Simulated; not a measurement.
# Se: energies, forces and stress near the listed structure

Aim: see how energy, forces, stress and gap of Se answer to distortions along a subgroup's directions, swapped elements, distortions that keep the symmetry. Nothing is relaxed unless a step says so.

Method: DFT PBE, scalar-relativistic, plane waves, PAW.

### Step 1. The structure to begin with

The structure is trigonal, space group P3_121 (No. 152). Conventional cell: a = 4.366 Å, b = 4.366 Å, c = 4.954 Å, α = 90.00°, β = 90.00°, γ = 120.00°. Se (site symmetry 2) has 2 Se at 2.37 Å as nearest neighbours.

As a file:

```cif
data_structure
_symmetry_space_group_name_H-M 'P3_121'
_symmetry_Int_Tables_number 152
_cell_length_a 4.3662
_cell_length_b 4.3662
_cell_length_c 4.9536
_cell_angle_alpha 90.000
_cell_angle_beta 90.000
_cell_angle_gamma 120.000
_cell_volume 81.78
loop_
_atom_site_label
_atom_site_type_symbol
_atom_site_symmetry_multiplicity
_atom_site_Wyckoff_symbol
_atom_site_fract_x
_atom_site_fract_y
_atom_site_fract_z
_atom_site_occupancy
Se1 Se 3 a 0.22540 0.00000 0.33333 1
```

The structure comes from the Crystallography Open Database.

### Step 2. A distortion of lower symmetry

Against the listed cell: strain xx, yy, zz, yz, xz, xy = +1.1, +0.0, +0.5, +0.1, -0.2, -1.0 %; atoms moved by 0.25 Å root mean square, at most 0.30 Å.

The input, input.yaml:

```yaml
crystal:
  lattice:
    - [4.4145774443, -0.0436619995, -0.0097366259]
    - [-2.245101123, 3.8012938907, 0.0097461126]
    - [-0.011046528, 0.006390144, 4.976188416]
  atoms:
    - { symbol: Se, position: [0.1936649531, 0.0444323947, 0.3147252251] }
    - { symbol: Se, position: [0.0444323947, 0.1936649531, 0.6852747749] }
    - { symbol: Se, position: [0.7619026523, 0.7619026523, 0.0] }
basis:
  ecutwfc: 420
kpoints:
  mp_grid: { grid: [9, 9, 6] }
hamiltonian:
  xc: pbe
scf:
  occupations: { method: gaussian, width: 0.02 }
output:
  forces: true
  stress: true
  eigenvalues: true
```

Started as:

```console
dft run input.yaml --threads 1 --pin off --max-ram 1331MiB --backend cpu --events-out ev --progress --plain --runs-dir out
```

The log of the run (excerpt; [...] marks lines left out):

```text
Warning: 1 symmetry operations that the atoms keep within the bar at which the run's group was sought (crystal.symmetry.tolerance 1.0e-5, or twice it) were not taken beside the 1 unitary ones that the detection took (of a slab, those that keep its plane). If the more symmetric cell is [...]
Warning: RAYON_NUM_THREADS=1 ignored (pool sized by the plan → 1); use --threads N
[...]
Pseudopotentials: kind: paw
Pseudopotential: Se, paw, valence charge 16, recommended cutoff 420 eV (normal), Se.paw
Functional definition: PBE
[...]
Crystal: 3 atoms, lattice volume = 83.018 Å³
Basis set: ecut = 420 eV, 1609 PW (Γ), exchange–correlation on 60×60×72 points (8 copies of the dense FFT grid, shifted against one another)
Bands: 29, of which v1, the nominal top of the filled ones, is band 24 counted from 1 (23 counted from 0)
Symmetry: 1 space group operations
Space group: P1 (ITA 1), of the structure as read, at distance tolerance 4.4e-5 Å
k-points: 244 of 486 (time reversal used)
[...]
SCF iter   1: F=—  HF=-16406.353500 eV  |F-HF|=—  |Δ(HF+E_count)|=         —  Δρ=3.33e-3  dr2=9.31e-3  ethr=1.77e-3  ⟨swp⟩=6.4  Hψ=31409  notcnv=0
[...]
SCF iter   7: F=-16406.351806 eV  HF=-16406.351806 eV  |F-HF|=4.39e-8  |Δ(HF+E_count)|=   2.95e-8  Δρ=8.44e-6  dr2=6.61e-8  ethr=2.08e-10  ⟨swp⟩=3.0  Hψ=31729  notcnv=0
[...]
SCF converged after 7 iterations
Free energy (F): -16406.351806 eV
[...]
E sigma→0 (E₀):  -16406.351806 eV
Fermi energy:    7.301751 eV
[...]
--- Forces (eV/Å), atoms counted from 1 ---
  atom   1  Se     3.21609414    -0.49840530    -0.44838630
  atom   2  Se    -2.03964902     2.53612767     0.44829577
  atom   3  Se    -1.17643913    -2.03771173     0.00009059
[...]
--- Stress (GPa, compression-positive) ---
        8.211710       1.388190      -1.661763
        1.388190       9.814939       0.959028
       -1.661769       0.959031      16.998684
  P = ⅓ Tr σ = 11.6751 GPa (116.751 kbar)
--- Band table (eV; the first three rows and the last of 244) ---
[...]
```

Run time: 95 s. Hardware: 1 thread of an x86-64 CPU, shared host; peak memory 0.67 GiB.

### Step 3. A distortion of lower symmetry

The change: strain xx, yy, zz, yz, xz, xy = +1.0, +0.0, -0.5, +1.2, -2.0, -0.9 %; atoms moved by 0.15 Å root mean square, at most 0.18 Å.

The input, input.yaml:

```yaml
crystal:
  lattice:
    - [4.4106915264, -0.0394267855, -0.087323999]
    - [-2.2394903611, 3.800045969, 0.0873353223]
    - [-0.099072, 0.05721408, 4.927048704]
  atoms:
    - { symbol: Se, position: [0.2054301306, -0.021339482, 0.3528269867] }
    - { symbol: Se, position: [-0.021339482, 0.2054301306, 0.6471730133] }
    - { symbol: Se, position: [0.8159093514, 0.8159093514, 0.0] }
basis:
  ecutwfc: 420
kpoints:
  mp_grid: { grid: [9, 9, 6] }
hamiltonian:
  xc: pbe
scf:
  occupations: { method: gaussian, width: 0.02 }
output:
  forces: true
  stress: true
  eigenvalues: true
```

Started as:

```console
dft run input.yaml --threads 1 --pin off --max-ram 1331MiB --backend cpu --events-out ev --progress --plain --runs-dir out
```

The log of the run (excerpt; [...] marks lines left out):

```text
Warning: 1 symmetry operations that the atoms keep within the bar at which the run's group was sought (crystal.symmetry.tolerance 1.0e-5, or twice it) were not taken beside the 1 unitary ones that the detection took (of a slab, those that keep its plane). If the more symmetric cell is [...]
Warning: RAYON_NUM_THREADS=1 ignored (pool sized by the plan → 1); use --threads N
[...]
Pseudopotentials: kind: paw
Pseudopotential: Se, paw, valence charge 16, recommended cutoff 420 eV (normal), Se.paw
Functional definition: PBE
[...]
Crystal: 3 atoms, lattice volume = 82.103 Å³
Basis set: ecut = 420 eV, 1615 PW (Γ), exchange–correlation on 60×60×72 points (8 copies of the dense FFT grid, shifted against one another)
Bands: 29, of which v1, the nominal top of the filled ones, is band 24 counted from 1 (23 counted from 0)
Symmetry: 1 space group operations
Space group: P1 (ITA 1), of the structure as read, at distance tolerance 4.3e-5 Å
k-points: 244 of 486 (time reversal used)
[...]
SCF iter   1: F=—  HF=-16406.763650 eV  |F-HF|=—  |Δ(HF+E_count)|=         —  Δρ=2.13e-3  dr2=3.94e-3  ethr=1.77e-3  ⟨swp⟩=6.3  Hψ=31202  notcnv=0
[...]
SCF iter   7: F=-16406.763731 eV  HF=-16406.763731 eV  |F-HF|=8.19e-9  |Δ(HF+E_count)|=   3.09e-9  Δρ=6.31e-6  dr2=3.44e-8  ethr=2.08e-10  ⟨swp⟩=5.2  Hψ=29165  notcnv=0
[...]
SCF converged after 7 iterations
Free energy (F): -16406.763731 eV
[...]
E sigma→0 (E₀):  -16406.763731 eV
Fermi energy:    7.448184 eV
[...]
--- Forces (eV/Å), atoms counted from 1 ---
  atom   1  Se     1.70508912     0.54200176     0.00405393
  atom   2  Se    -0.38317311     1.74773054    -0.00418218
  atom   3  Se    -1.32191318    -2.28972749     0.00012836
[...]
--- Stress (GPa, compression-positive) ---
        7.103727       0.451917       1.784030
        0.451917       7.625986      -1.030433
        1.784033      -1.030435      12.477482
  P = ⅓ Tr σ = 9.0691 GPa (90.691 kbar)
--- Band table (eV; the first three rows and the last of 244) ---
[...]
```

It took 96 s on 1 thread of an x86-64 CPU, shared host; peak memory 0.66 GiB.

### Step 4. Strain and moves within the space group

Against the listed cell: strain xx, yy, zz, yz, xz, xy = +0.2, +0.2, +3.2, +0.0, +0.0, +0.0 %; atoms moved by 0.25 Å root mean square, at most 0.25 Å.

The input, input.yaml:

```yaml
crystal:
  lattice:
    - [4.3750196728, 0.0, 0.0]
    - [-2.1875098364, 3.7888781787, 0.0]
    - [0.0, 0.0, 5.112214272]
  atoms:
    - { symbol: Se, position: [0.1681419718, 0.0, 0.3333333333] }
    - { symbol: Se, position: [0.0, 0.1681419718, 0.6666666667] }
    - { symbol: Se, position: [0.8318580282, 0.8318580282, 0.0] }
basis:
  ecutwfc: 420
kpoints:
  mp_grid: { grid: [9, 9, 6] }
hamiltonian:
  xc: pbe
scf:
  occupations: { method: gaussian, width: 0.02 }
output:
  forces: true
  stress: true
  eigenvalues: true
```

Started as:

```console
dft run input.yaml --threads 1 --pin off --max-ram 1331MiB --backend cpu --events-out ev --progress --plain --runs-dir out
```

The log of the run (excerpt; [...] marks lines left out):

```text
Warning: RAYON_NUM_THREADS=1 ignored (pool sized by the plan → 1); use --threads N
[...]
Pseudopotentials: kind: paw
Pseudopotential: Se, paw, valence charge 16, recommended cutoff 420 eV (normal), Se.paw
Functional definition: PBE
[...]
Crystal: 3 atoms, lattice volume = 84.742 Å³
Basis set: ecut = 420 eV, 1691 PW (Γ), exchange–correlation on 60×60×72 points (8 copies of the dense FFT grid, shifted against one another)
Bands: 29, of which v1, the nominal top of the filled ones, is band 24 counted from 1 (23 counted from 0)
Symmetry: 6 space group operations
Space group: P3121 (ITA 152), of the structure as read, at distance tolerance 4.4e-5 Å
k-points: 62 of 486 (time reversal used)
[...]
SCF iter   1: F=—  HF=-16405.177099 eV  |F-HF|=—  |Δ(HF+E_count)|=         —  Δρ=2.06e-3  dr2=2.74e-3  ethr=1.77e-3  ⟨swp⟩=6.6  Hψ=8156  notcnv=0
[...]
SCF iter   6: F=-16405.179234 eV  HF=-16405.179234 eV  |F-HF|=4.48e-8  |Δ(HF+E_count)|=   2.20e-6  Δρ=8.84e-6  dr2=6.24e-8  ethr=2.08e-10  ⟨swp⟩=8.0  Hψ=9400  notcnv=0
[...]
SCF converged after 6 iterations
Free energy (F): -16405.179234 eV
[...]
E sigma→0 (E₀):  -16405.179171 eV
Entropy (-TS):   -0.000127 eV (-0.042 meV/atom)
Fermi energy:    6.733892 eV
[...]
--- Forces (eV/Å), atoms counted from 1 ---
  atom   1  Se     6.18634042     0.00000000     0.00000000
  atom   2  Se    -3.09317021     5.35752796    -0.00000000
  atom   3  Se    -3.09317021    -5.35752796     0.00000000
[...]
--- Stress (GPa, compression-positive) ---
       13.420388       0.000000       0.000000
        0.000000      13.420388       0.000000
        0.000000       0.000000      33.990379
  P = ⅓ Tr σ = 20.2771 GPa (202.771 kbar)
--- Band table (eV; the first three rows and the last of 62) ---
[...]
```

It took 22 s on 1 thread of an x86-64 CPU, shared host; peak memory 0.4 GiB.

### Step 5. Strain and moves within the space group

The change: strain xx, yy, zz, yz, xz, xy = -1.2, -1.2, -7.2, +0.0, +0.0, +0.0 %; atoms moved by 0.15 Å root mean square, at most 0.15 Å.

The input, input.yaml:

```yaml
crystal:
  lattice:
    - [4.3150280855, 0.0, 0.0]
    - [-2.1575140428, 3.7369239401, 0.0]
    - [0.0, 0.0, 4.598327808]
  atoms:
    - { symbol: Se, position: [0.1910451831, 0.0, 0.3333333333] }
    - { symbol: Se, position: [0.0, 0.1910451831, 0.6666666667] }
    - { symbol: Se, position: [0.8089548169, 0.8089548169, 0.0] }
basis:
  ecutwfc: 420
kpoints:
  mp_grid: { grid: [9, 9, 6] }
hamiltonian:
  xc: pbe
scf:
  occupations: { method: gaussian, width: 0.02 }
output:
  forces: true
  stress: true
  eigenvalues: true
```

Started as:

```console
dft run input.yaml --threads 1 --pin off --max-ram 1331MiB --backend cpu --events-out ev --progress --plain --runs-dir out
```

The log of the run (excerpt; [...] marks lines left out):

```text
Warning: RAYON_NUM_THREADS=1 ignored (pool sized by the plan → 1); use --threads N
[...]
Pseudopotentials: kind: paw
Pseudopotential: Se, paw, valence charge 16, recommended cutoff 420 eV (normal), Se.paw
Functional definition: PBE
[...]
Crystal: 3 atoms, lattice volume = 74.148 Å³
Basis set: ecut = 420 eV, 1449 PW (Γ), exchange–correlation on 60×60×64 points (8 copies of the dense FFT grid, shifted against one another)
Bands: 29, of which v1, the nominal top of the filled ones, is band 24 counted from 1 (23 counted from 0)
Symmetry: 6 space group operations
Space group: P3121 (ITA 152), of the structure as read, at distance tolerance 4.2e-5 Å
k-points: 62 of 486 (time reversal used)
[...]
SCF iter   1: F=—  HF=-16404.928134 eV  |F-HF|=—  |Δ(HF+E_count)|=         —  Δρ=2.82e-3  dr2=5.14e-3  ethr=1.77e-3  ⟨swp⟩=6.5  Hψ=8141  notcnv=0
[...]
SCF iter   6: F=-16404.927567 eV  HF=-16404.927567 eV  |F-HF|=4.64e-8  |Δ(HF+E_count)|=   9.45e-7  Δρ=6.48e-6  dr2=3.41e-8  ethr=2.08e-10  ⟨swp⟩=6.0  Hψ=8264  notcnv=0
[...]
SCF converged after 6 iterations
Free energy (F): -16404.927567 eV
[...]
E sigma→0 (E₀):  -16404.927567 eV
Fermi energy:    9.293508 eV
[...]
--- Forces (eV/Å), atoms counted from 1 ---
  atom   1  Se     7.07233656     0.00000000     0.00000000
  atom   2  Se    -3.53616828     6.12482313     0.00000000
  atom   3  Se    -3.53616828    -6.12482313     0.00000000
[...]
--- Stress (GPa, compression-positive) ---
       22.659378       0.000000       0.000000
        0.000000      22.659378      -0.000000
       -0.000000      -0.000000      44.591991
  P = ⅓ Tr σ = 29.9702 GPa (299.702 kbar)
--- Band table (eV; the first three rows and the last of 62) ---
[...]
```

It took 18 s on 1 thread of an x86-64 CPU, shared host; peak memory 0.38 GiB.

### Step 6. A distortion that keeps the symmetry

The change: strain xx, yy, zz, yz, xz, xy = -2.8, -2.8, +3.2, +0.0, +0.0, +0.0 %; atoms moved by 0.10 Å root mean square, at most 0.10 Å.

The input, input.yaml:

```yaml
crystal:
  lattice:
    - [4.2459111403, 0.0, 0.0]
    - [-2.1229555702, 3.6770669098, 0.0]
    - [0.0, 0.0, 5.11434432]
  atoms:
    - { symbol: Se, position: [0.2483032113, 0.0, 0.3333333333] }
    - { symbol: Se, position: [0.0, 0.2483032113, 0.6666666667] }
    - { symbol: Se, position: [0.7516967887, 0.7516967887, 0.0] }
basis:
  ecutwfc: 420
kpoints:
  mp_grid: { grid: [9, 9, 6] }
hamiltonian:
  xc: pbe
scf:
  occupations: { method: gaussian, width: 0.02 }
output:
  forces: true
  stress: true
  eigenvalues: true
```

Started as:

```console
dft run input.yaml --threads 1 --pin off --max-ram 1331MiB --backend cpu --events-out ev --progress --plain --runs-dir out
```

The log of the run (excerpt; [...] marks lines left out):

```text
Warning: RAYON_NUM_THREADS=1 ignored (pool sized by the plan → 1); use --threads N
[...]
Pseudopotentials: kind: paw
Pseudopotential: Se, paw, valence charge 16, recommended cutoff 420 eV (normal), Se.paw
Functional definition: PBE
[...]
Crystal: 3 atoms, lattice volume = 79.848 Å³
Basis set: ecut = 420 eV, 1559 PW (Γ), exchange–correlation on 60×60×72 points (8 copies of the dense FFT grid, shifted against one another)
Bands: 29, of which v1, the nominal top of the filled ones, is band 24 counted from 1 (23 counted from 0)
Symmetry: 6 space group operations
Space group: P3121 (ITA 152), of the structure as read, at distance tolerance 4.3e-5 Å
k-points: 62 of 486 (time reversal used)
[...]
SCF iter   1: F=—  HF=-16407.156472 eV  |F-HF|=—  |Δ(HF+E_count)|=         —  Δρ=1.43e-3  dr2=1.24e-3  ethr=1.77e-3  ⟨swp⟩=6.3  Hψ=7630  notcnv=0
[...]
SCF iter   7: F=-16407.157246 eV  HF=-16407.157246 eV  |F-HF|=4.78e-9  |Δ(HF+E_count)|=   1.84e-8  Δρ=2.64e-6  dr2=6.29e-9  ethr=2.08e-10  ⟨swp⟩=4.1  Hψ=6498  notcnv=0
[...]
SCF converged after 7 iterations
Free energy (F): -16407.157246 eV
[...]
E sigma→0 (E₀):  -16407.157246 eV
Fermi energy:    7.521229 eV
[...]
--- Forces (eV/Å), atoms counted from 1 ---
  atom   1  Se    -0.59225503    -0.00000000    -0.00000000
  atom   2  Se     0.29612751    -0.51290790     0.00000000
  atom   3  Se     0.29612751     0.51290790     0.00000000
[...]
--- Stress (GPa, compression-positive) ---
       -1.701207       0.000000       0.000000
        0.000000      -1.701207       0.000000
        0.000000       0.000000      -2.029133
  P = ⅓ Tr σ = -1.8105 GPa (-18.105 kbar)
--- Band table (eV; the first three rows and the last of 62) ---
[...]
```

Wall time 21 s (1 thread of an x86-64 CPU, shared host); peak memory 0.39 GiB.

### Step 7. One element swapped: Se → Te, probe on a coarse mesh

The change: Te takes all sites of Se, and lengths are scaled by 1.090 as a first guess of the size; strain xx, yy, zz, yz, xz, xy = -2.4, -2.4, +6.6, +0.0, +0.0, +0.0 %; atoms moved by 0.06 Å root mean square, at most 0.06 Å.

The input, input.yaml:

```yaml
crystal:
  lattice:
    - [4.6472225495, 0.0, 0.0]
    - [-2.3236112748, 4.0246127849, 0.0]
    - [0.0, 0.0, 5.7583777075]
  atoms:
    - { symbol: Te, position: [0.2116580732, 0.0, 0.3333333333] }
    - { symbol: Te, position: [0.0, 0.2116580732, 0.6666666667] }
    - { symbol: Te, position: [0.7883419268, 0.7883419268, 0.0] }
basis:
  ecutwfc: 420
kpoints:
  mp_grid: { grid: [6, 6, 4] }
hamiltonian:
  xc: pbe
scf:
  occupations: { method: gaussian, width: 0.1 }
output:
  forces: true
  stress: true
  eigenvalues: true
```

Started as:

```console
dft run input.yaml --threads 1 --pin off --max-ram 1331MiB --backend cpu --events-out ev --progress --plain --runs-dir out
```

The log of the run (excerpt; [...] marks lines left out):

```text
Warning: RAYON_NUM_THREADS=1 ignored (pool sized by the plan → 1); use --threads N
[...]
Pseudopotentials: kind: paw
Pseudopotential: Te, paw, valence charge 16, recommended cutoff 420 eV (normal), Te.paw
Functional definition: PBE
[...]
Crystal: 3 atoms, lattice volume = 107.701 Å³
Basis set: ecut = 420 eV, 2149 PW (Γ), exchange–correlation on 64×64×80 points (8 copies of the dense FFT grid, shifted against one another)
Bands: 29, of which v1, the nominal top of the filled ones, is band 24 counted from 1 (23 counted from 0)
Symmetry: 6 space group operations
Space group: P3121 (ITA 152), of the structure as read, at distance tolerance 4.8e-5 Å
k-points: 24 of 144 (time reversal used)
[...]
SCF iter   1: F=—  HF=-20938.855946 eV  |F-HF|=—  |Δ(HF+E_count)|=         —  Δρ=1.30e-3  dr2=1.38e-3  ethr=1.77e-3  ⟨swp⟩=7.1  Hψ=3241  notcnv=0
[...]
SCF iter   6: F=-20938.857358 eV  HF=-20938.857358 eV  |F-HF|=3.67e-8  |Δ(HF+E_count)|=   4.42e-8  Δρ=8.09e-6  dr2=4.81e-8  ethr=2.08e-10  ⟨swp⟩=8.6  Hψ=3744  notcnv=0
[...]
SCF converged after 6 iterations
Free energy (F): -20938.857358 eV
[...]
E sigma→0 (E₀):  -20938.857193 eV
Entropy (-TS):   -0.000329 eV (-0.110 meV/atom)
Fermi energy:    8.083217 eV
[...]
--- Forces (eV/Å), atoms counted from 1 ---
  atom   1  Te     3.36111602     0.00000000     0.00000000
  atom   2  Te    -1.68055801     2.91081186    -0.00000000
  atom   3  Te    -1.68055801    -2.91081186     0.00000000
[...]
--- Stress (GPa, compression-positive) ---
        8.228738       0.000000       0.000000
        0.000000       8.228738      -0.000000
        0.000000      -0.000000      16.638771
  P = ⅓ Tr σ = 11.0321 GPa (110.321 kbar)
--- Band table (eV; the first three rows and the last of 24) ---
[...]
```

Wall time 11 s (1 thread of an x86-64 CPU, shared host); peak memory 0.35 GiB.

### Step 8. All points side by side

| step | case | energy (meV/atom) | pressure (GPa) | largest force (eV/Å) | gap on the mesh (eV) |
| --- | --- | --- | --- | --- | --- |
| 2 | a distortion of lower symmetry | +0.0 | 11.7 | 3.29 | 0.21 |
| 3 | a distortion of lower symmetry | -137.3 | 9.1 | 2.64 | 0.76 |
| 4 | strain and moves within the space group | +390.9 | 20.3 | 6.19 | 0.00 |
| 5 | strain and moves within the space group | +474.7 | 30.0 | 7.07 | 1.27 |
| 6 | a distortion that keeps the symmetry | -268.5 | -1.8 | 0.59 | 0.70 |

Energies are counted from step 2, with the smearing taken to zero. A gap of 0.00 means a metal on the mesh.

What this shows: Among the distorted cells of the listed formula and level the largest force, 7.07 eV/Å, acts on Se1 in step 5. Among the distorted cells the gap runs from none (metal) to 1.27 eV. Spin polarisation was off, and a magnetic state may lie lower. 
